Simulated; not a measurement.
**C₄H₁₂ClHfNO₂: a spread of methods and bases**

Aim: run C₄H₁₂ClHfNO₂ under a spread of inputs, and see what each costs and gives.

Computed with an electronic-structure code, Gaussian basis. Level: the settings change from run to run.

1 further run of the same task is left out (for a known fault of the program).

## (1) The molecule

The structure was relaxed beforehand with PBE0-D4 in a triple-zeta def2 set. Hf takes a core potential in def2 sets; no spin-orbit term is included.

SMILES `CC[N](C)[Hf]([OH])([Cl])[O]C`, 21 atoms, charge 0, spin multiplicity 1.

Atoms are counted from 1 here; the program's logs count them from 0.

Bond lengths: C1–C2 1.515 Å, C1–H10 1.093 Å, C1–H11 1.095 Å, C1–H12 1.091 Å, C2–N3 1.446 Å, C2–H13 1.102 Å, C2–H14 1.101 Å, N3–C4 1.447 Å, N3–Hf5 2.034 Å, C4–H15 1.100 Å, C4–H16 1.099 Å, C4–H17 1.092 Å, Hf5–O6 1.926 Å, Hf5–Cl7 2.391 Å, Hf5–O8 1.912 Å, O6–H18 0.953 Å, O8–C9 1.387 Å, C9–H19 1.095 Å and more. Angles: C2–C1–H10 111.4°, C2–C1–H11 111.4°, C2–C1–H12 110.6°, H10–C1–H11 108.6°, H10–C1–H12 107.5°, H11–C1–H12 107.2°, C1–C2–N3 113.0°, C1–C2–H13 109.4°, C1–C2–H14 109.1°, N3–C2–H13 109.8°, N3–C2–H14 109.3°, H13–C2–H14 105.9°, C2–N3–C4 111.6°, C2–N3–Hf5 126.2°, C4–N3–Hf5 122.2°, N3–C4–H15 111.4°, N3–C4–H16 111.3°, N3–C4–H17 111.0° and more.

## (2) wB97/x2c-TZVPPall

Options: charge -1, multiplicity 2, atoms shaken by 0.15 Å, a point charge of 1.00 e beside it.

in.yaml

```yaml
crystal:
  periodic: [false, false, false]
  atoms:
    - {symbol: C, position_ang: [1.777321, -0.988059, -0.526243]}
    - {symbol: C, position_ang: [0.831802, -1.875715, 0.006149]}
    - {symbol: N, position_ang: [-0.424974, -1.107188, -0.319789]}
    - {symbol: C, position_ang: [-1.825523, -1.928967, 0.355198]}
    - {symbol: Hf, position_ang: [-0.879322, 0.750094, -0.733600]}
    - {symbol: O, position_ang: [-2.565524, 1.425930, -0.330410]}
    - {symbol: Cl, position_ang: [-0.428181, 1.093508, -2.852133]}
    - {symbol: O, position_ang: [0.205287, 2.024806, 0.673438]}
    - {symbol: C, position_ang: [1.345037, 2.627808, 0.880519]}
    - {symbol: H, position_ang: [2.028721, 0.190142, 0.283367]}
    - {symbol: H, position_ang: [1.445816, -0.682705, -1.338210]}
    - {symbol: H, position_ang: [2.476563, -1.918805, -0.754034]}
    - {symbol: H, position_ang: [0.589447, -2.326465, 0.916462]}
    - {symbol: H, position_ang: [0.688379, -2.409196, -0.794285]}
    - {symbol: H, position_ang: [-1.535166, -2.385877, 1.104542]}
    - {symbol: H, position_ang: [-2.122826, -2.552101, -0.384376]}
    - {symbol: H, position_ang: [-2.656110, -1.530341, -0.001129]}
    - {symbol: H, position_ang: [-3.272068, 1.936339, -0.030989]}
    - {symbol: H, position_ang: [0.962893, 3.261626, 2.082539]}
    - {symbol: H, position_ang: [2.104704, 2.245006, 1.197701]}
    - {symbol: H, position_ang: [1.592731, 3.786647, 0.456659]}
basis:
  gaussian: {orbitals: x2c-TZVPPall, point_charges: [{charge: 1.00, position_ang: [5.895, -0.916, -0.902]}]}
total_charge: -1
magnetization: {spin_polarized: true, initial_magnetization: 1}
hamiltonian: {xc: {name: wB97}}
output: {forces: true}
```

The run is started by

```sh
> dft run in.yaml --threads 4 --pin off --events-out ev --progress --plain --max-ram 46080MiB --backend cuda --devices 0, --max-vram 37GiB
```

Standard output, shortened:

```text
Functional definition: wB97
  name "wB97"
  cite "Chai & Head-Gordon, J. Chem. Phys. 128, 084106 (2008) doi:10.1063/1.2834918"
  cite "Becke, J. Chem. Phys. 107, 8554 (1997) doi:10.1063/1.475007"
[...]
  # The coefficients of nought are those of the uniform gas.
[...]
      + integral(e_c_pw_opposite_spin*poly(b97_u_opposite, 1, cos1, cos2, cos3, cos4))
2977 factors; their error is unknown
811 factors; integrals over basis functions are off by at most 2.4e-5 eV
[...]
mean field -432901.69623201 eV, -15908.8439052177 hartree, gradient 2.4e-5 eV, S^2 0.753683; 6 other end points of the search recorded, 0 dependent functions left out
[...]
reference -432901.69622961 eV, -15908.8439051295 hartree; 75, 74 occupied and 449, 450 virtual orbitals, 2977 factors
Total energy: -432901.69622961 eV, -15908.8439051295 hartree
Relativity: scalar
Atom 0 at     1.777321    -0.988059    -0.526243 Å, force     8.419887    -0.383717     9.107123 eV/Å
Atom 1 at     0.831802    -1.875715     0.006149 Å, force    -6.412258     3.374741     1.128311 eV/Å
Atom 2 at    -0.424974    -1.107188    -0.319789 Å, force    -4.623186    -1.817142     3.192297 eV/Å
Atom 3 at    -1.825523    -1.928967     0.355198 Å, force     4.508010     5.100345    -7.881005 eV/Å
Atom 4 at    -0.879322     0.750094    -0.733600 Å, force     3.801886     1.093872     4.607921 eV/Å
Atom 5 at    -2.565524     1.425930    -0.330410 Å, force    -1.092711    -0.513618    -0.135554 eV/Å
Atom 6 at    -0.428181     1.093508    -2.852133 Å, force     0.567554     0.751949    -3.689485 eV/Å
Atom 7 at     0.205287     2.024806     0.673438 Å, force    -2.728891    -2.606081    -3.589731 eV/Å
Atom 8 at     1.345037     2.627808     0.880519 Å, force    -8.939402    11.731099     1.697299 eV/Å
Atom 9 at     2.028721     0.190142     0.283367 Å, force    -0.251152    -2.847032    -2.003408 eV/Å
Atom 10 at     1.445816    -0.682705    -1.338210 Å, force    -2.535776     3.234895    -7.867491 eV/Å
Atom 11 at     2.476563    -1.918805    -0.754034 Å, force     2.001210     1.530561    -0.380610 eV/Å
Atom 12 at     0.589447    -2.326465     0.916462 Å, force     1.257155    -0.731295     1.841971 eV/Å
Atom 13 at     0.688379    -2.409196    -0.794285 Å, force    -0.132773    -5.250667    -3.505475 eV/Å
Atom 14 at    -1.535166    -2.385877     1.104542 Å, force     1.754338    -3.744373     7.981679 eV/Å
Atom 15 at    -2.122826    -2.552101    -0.384376 Å, force     0.965906    -4.159933    -2.672769 eV/Å
Atom 16 at    -2.656110    -1.530341    -0.001129 Å, force    -4.465146     4.211902     1.077286 eV/Å
Atom 17 at    -3.272068     1.936339    -0.030989 Å, force    -1.398410     0.975803     0.612489 eV/Å
Atom 18 at     0.962893     3.261626     2.082539 Å, force     1.706838    -1.196255    -2.237208 eV/Å
Atom 19 at     2.104704     2.245006     1.197701 Å, force     9.014671    -5.440522     2.817681 eV/Å
Atom 20 at     1.592731     3.786647     0.456659 Å, force    -0.640000    -3.316539    -0.162321 eV/Å
Dipole moment:    -2.553064     0.062980    -0.089784 e Å
```

Wall time 29 s (1 × H100 (card shared with other runs) with 4 threads of AMD EPYC 7R13, shared host); peak host memory 1.8 GiB.

Largest force 14.846 eV/Å, ⟨S²⟩ 0.754.

## (3) r2SCAN0/def2-SVP

in.yaml

```yaml
crystal:
  periodic: [false, false, false]
  atoms:
    - {symbol: C, position_ang: [1.766213, -0.966725, -0.454542]}
    - {symbol: C, position_ang: [0.549874, -1.788494, -0.078160]}
    - {symbol: N, position_ang: [-0.680107, -1.030700, -0.127876]}
    - {symbol: C, position_ang: [-1.823722, -1.848287, 0.216656]}
    - {symbol: Hf, position_ang: [-0.863788, 0.926115, -0.650918]}
    - {symbol: O, position_ang: [-2.698971, 1.378205, -0.280039]}
    - {symbol: Cl, position_ang: [-0.399973, 1.165161, -2.983949]}
    - {symbol: O, position_ang: [0.360472, 2.035401, 0.311896]}
    - {symbol: C, position_ang: [1.334977, 2.728739, 1.014028]}
    - {symbol: H, position_ang: [1.920273, -0.139469, 0.243589]}
    - {symbol: H, position_ang: [1.673839, -0.558087, -1.466595]}
    - {symbol: H, position_ang: [2.666150, -1.583889, -0.436702]}
    - {symbol: H, position_ang: [0.689624, -2.208795, 0.930744]}
    - {symbol: H, position_ang: [0.473249, -2.651979, -0.757654]}
    - {symbol: H, position_ang: [-1.730666, -2.261106, 1.231676]}
    - {symbol: H, position_ang: [-1.930088, -2.697306, -0.473442]}
    - {symbol: H, position_ang: [-2.747222, -1.266904, 0.177090]}
    - {symbol: H, position_ang: [-3.379725, 2.001015, -0.043368]}
    - {symbol: H, position_ang: [0.903874, 3.211306, 1.897406]}
    - {symbol: H, position_ang: [2.131682, 2.053516, 1.347569]}
    - {symbol: H, position_ang: [1.784055, 3.502283, 0.382601]}
basis:
  gaussian: {orbitals: def2-SVP}
hamiltonian: {xc: {name: r2SCAN0}}
output: {forces: true}
```

The run is started by

```sh
> dft run in.yaml --threads 4 --pin off --events-out ev --progress --plain --max-ram 46080MiB --backend cpu
```

Standard output, shortened:

```text
Functional definition: r2SCAN0
  name "r2SCAN0"
  cite "Bursch, Neugebauer, Ehlert & Grimme, J. Chem. Phys. 156, 134105 (2022) doi:10.1063/5.0086040"
  cite "Furness, Kaplan, Ning, Perdew & Sun, J. Phys. Chem. Lett. 11, 8208 (2020) doi:10.1021/acs.jpclett.0c02405"
  cite "Furness, Kaplan, Ning, Perdew & Sun, J. Phys. Chem. Lett. 11, 9248 (2020) doi:10.1021/acs.jpclett.0c03077"
  parent r2scan
[...]
2088 factors; integrals over basis functions are off by at most 1.5e-3 eV
[...]
mean field -23744.34030677 eV, -872.5884117821 hartree, gradient 7.0e-5 eV, S^2 0.000000; 0 other end points of the search recorded, 0 dependent functions left out
[...]
reference -23744.34032929 eV, -872.5884126094 hartree; 44, 44 occupied and 164, 164 virtual orbitals, 2088 factors
Total energy: -23744.34032929 eV, -872.5884126094 hartree
[...]
Atom 11 at     2.666150    -1.583889    -0.436702 Å, force     0.118801    -0.060987    -0.004308 eV/Å
Atom 12 at     0.689624    -2.208795     0.930744 Å, force     0.028340    -0.061248     0.105832 eV/Å
Atom 13 at     0.473249    -2.651979    -0.757654 Å, force     0.005395    -0.106529    -0.067567 eV/Å
Atom 14 at    -1.730666    -2.261106     1.231676 Å, force    -0.008415    -0.054013     0.110300 eV/Å
Atom 15 at    -1.930088    -2.697306    -0.473442 Å, force    -0.029304    -0.099212    -0.070011 eV/Å
Atom 16 at    -2.747222    -1.266904     0.177090 Å, force    -0.117410     0.077191    -0.010386 eV/Å
Atom 17 at    -3.379725     2.001015    -0.043368 Å, force    -0.052610    -0.038968    -0.003621 eV/Å
Atom 18 at     0.903874     3.211306     1.897406 Å, force    -0.025633     0.062710     0.100835 eV/Å
Atom 19 at     2.131682     2.053516     1.347569 Å, force     0.095789    -0.057037     0.042976 eV/Å
Atom 20 at     1.784055     3.502283     0.382601 Å, force     0.061422     0.092931    -0.053947 eV/Å
Dipole moment:     0.007443     0.045825     0.716278 e Å
```

Wall time 10 s (4 threads of AMD EPYC 7R13, shared host).

Largest force 0.392 eV/Å, dipole 3.45 D.

## (4) wB97X-V/x2c-TZVPPall

This run has multiplicity 3, a grid of angular degree 11.

Changes to in.yaml since step 3:

```diff
@@ -25,4 +25,5 @@
 basis:
-  gaussian: {orbitals: def2-SVP}
-hamiltonian: {xc: {name: r2SCAN0}}
+  gaussian: {orbitals: x2c-TZVPPall, final_grid: {core_spheres: 5, valence_spheres: 4, degree: 11}}
+magnetization: {spin_polarized: true, initial_magnetization: 2}
+hamiltonian: {xc: {name: wB97X-V}}
 output: {forces: true}
```

The run is started by

```sh
> dft run in.yaml --threads 4 --pin off --events-out ev --progress --plain --max-ram 46080MiB --backend cuda --devices 0, --max-vram 37GiB
```

Standard output, shortened:

```text
Functional definition: wB97X-V
  name "wB97X-V"
  cite "Mardirossian & Head-Gordon, Phys. Chem. Chem. Phys. 16, 9904 (2014) doi:10.1039/C3CP54374A"
  cite "Becke, J. Chem. Phys. 107, 8554 (1997) doi:10.1063/1.475007"
  cite "Vydrov & Van Voorhis, J. Chem. Phys. 133, 244103 (2010) doi:10.1063/1.3521275"
[...]
      + integral(e_c_pw_opposite_spin*poly(b97_u_opposite, cos0, cos1)) + vv10(b, c)
3083 factors; their error is unknown
639 factors; integrals over basis functions are off by at most 7.8e-6 eV
[...]
mean field -432850.98350225 eV, -15906.9802467734 hartree, gradient 4.5e-6 eV, S^2 2.005365; 6 other end points of the search recorded, 0 dependent functions left out
[...]
reference -432850.98349984 eV, -15906.9802466847 hartree; 75, 73 occupied and 449, 451 virtual orbitals, 3083 factors
Total energy: -432850.98349984 eV, -15906.9802466847 hartree
Relativity: scalar
[...]
Atom 11 at     2.666150    -1.583889    -0.436702 Å, force    -0.029024    -0.160305     0.017218 eV/Å
Atom 12 at     0.689624    -2.208795     0.930744 Å, force    -0.324441     0.020846    -0.030602 eV/Å
Atom 13 at     0.473249    -2.651979    -0.757654 Å, force    -0.117795    -0.098271    -0.005824 eV/Å
Atom 14 at    -1.730666    -2.261106     1.231676 Å, force     0.178483    -0.054513     0.003061 eV/Å
Atom 15 at    -1.930088    -2.697306    -0.473442 Å, force     0.248835     0.093238    -0.026652 eV/Å
Atom 16 at    -2.747222    -1.266904     0.177090 Å, force     0.175780     0.139720    -0.015071 eV/Å
Atom 17 at    -3.379725     2.001015    -0.043368 Å, force     0.007912    -0.027223    -0.107708 eV/Å
Atom 18 at     0.903874     3.211306     1.897406 Å, force     0.032845     0.026476     0.033557 eV/Å
Atom 19 at     2.131682     2.053516     1.347569 Å, force     0.079232    -0.012599     0.054855 eV/Å
Atom 20 at     1.784055     3.502283     0.382601 Å, force     0.004776     0.005590    -0.036526 eV/Å
Dipole moment:     0.110477    -1.033539     1.019694 e Å
```

It took 38 s on 1 × H100 (card shared with other runs) with 4 threads of AMD EPYC 7R13, shared host; peak host memory 1.9 GiB.

Largest force 4.945 eV/Å, dipole 6.99 D, ⟨S²⟩ 2.005.

## (5) wB97/def2-mTZVPP

This run has a point charge of 1.00 e beside it.

Changes to in.yaml since step 4:

```diff
@@ -25,5 +25,4 @@
 basis:
-  gaussian: {orbitals: x2c-TZVPPall, final_grid: {core_spheres: 5, valence_spheres: 4, degree: 11}}
-magnetization: {spin_polarized: true, initial_magnetization: 2}
-hamiltonian: {xc: {name: wB97X-V}}
+  gaussian: {orbitals: def2-mTZVPP, point_charges: [{charge: 1.00, position_ang: [7.487, 0.627, -0.427]}]}
+hamiltonian: {xc: {name: wB97}}
 output: {forces: true}
```

The command is unchanged.

Standard output, shortened:

```text
Functional definition: wB97
  name "wB97"
  cite "Chai & Head-Gordon, J. Chem. Phys. 128, 084106 (2008) doi:10.1063/1.2834918"
  cite "Becke, J. Chem. Phys. 107, 8554 (1997) doi:10.1063/1.475007"
[...]
  # The coefficients of nought are those of the uniform gas.
[...]
      + integral(e_c_pw_opposite_spin*poly(b97_u_opposite, 1, cos1, cos2, cos3, cos4))
2478 factors; their error is unknown
893 factors; integrals over basis functions are off by at most 2.0e-5 eV
[...]
mean field -23765.82621551 eV, -873.3780043644 hartree, gradient 3.6e-5 eV, S^2 0.000000; 0 other end points of the search recorded, 0 dependent functions left out
[...]
reference -23765.82620215 eV, -873.3780038733 hartree; 44, 44 occupied and 227, 227 virtual orbitals, 2478 factors
Total energy: -23765.82620215 eV, -873.3780038733 hartree
[...]
Atom 11 at     2.666150    -1.583889    -0.436702 Å, force     0.052424    -0.106542     0.000038 eV/Å
Atom 12 at     0.689624    -2.208795     0.930744 Å, force     0.019921    -0.000705     0.032110 eV/Å
Atom 13 at     0.473249    -2.651979    -0.757654 Å, force     0.022556    -0.011098    -0.028603 eV/Å
Atom 14 at    -1.730666    -2.261106     1.231676 Å, force     0.001298     0.012515     0.023907 eV/Å
Atom 15 at    -1.930088    -2.697306    -0.473442 Å, force    -0.005924    -0.000393    -0.027247 eV/Å
Atom 16 at    -2.747222    -1.266904     0.177090 Å, force    -0.058240     0.041301    -0.003150 eV/Å
Atom 17 at    -3.379725     2.001015    -0.043368 Å, force    -0.090183     0.084317     0.031283 eV/Å
Atom 18 at     0.903874     3.211306     1.897406 Å, force     0.010873     0.011422     0.026288 eV/Å
Atom 19 at     2.131682     2.053516     1.347569 Å, force     0.049716    -0.090015     0.052301 eV/Å
Atom 20 at     1.784055     3.502283     0.382601 Å, force     0.004529     0.062524    -0.034012 eV/Å
Dipole moment:    -0.231239     0.018619     0.716639 e Å
```

Run time: 5.5 s. Hardware: 1 × H100 (card shared with other runs) with 4 threads of AMD EPYC 7R13, shared host.

Largest force 0.522 eV/Å, dipole 3.62 D.

[end of part 1 of 2]
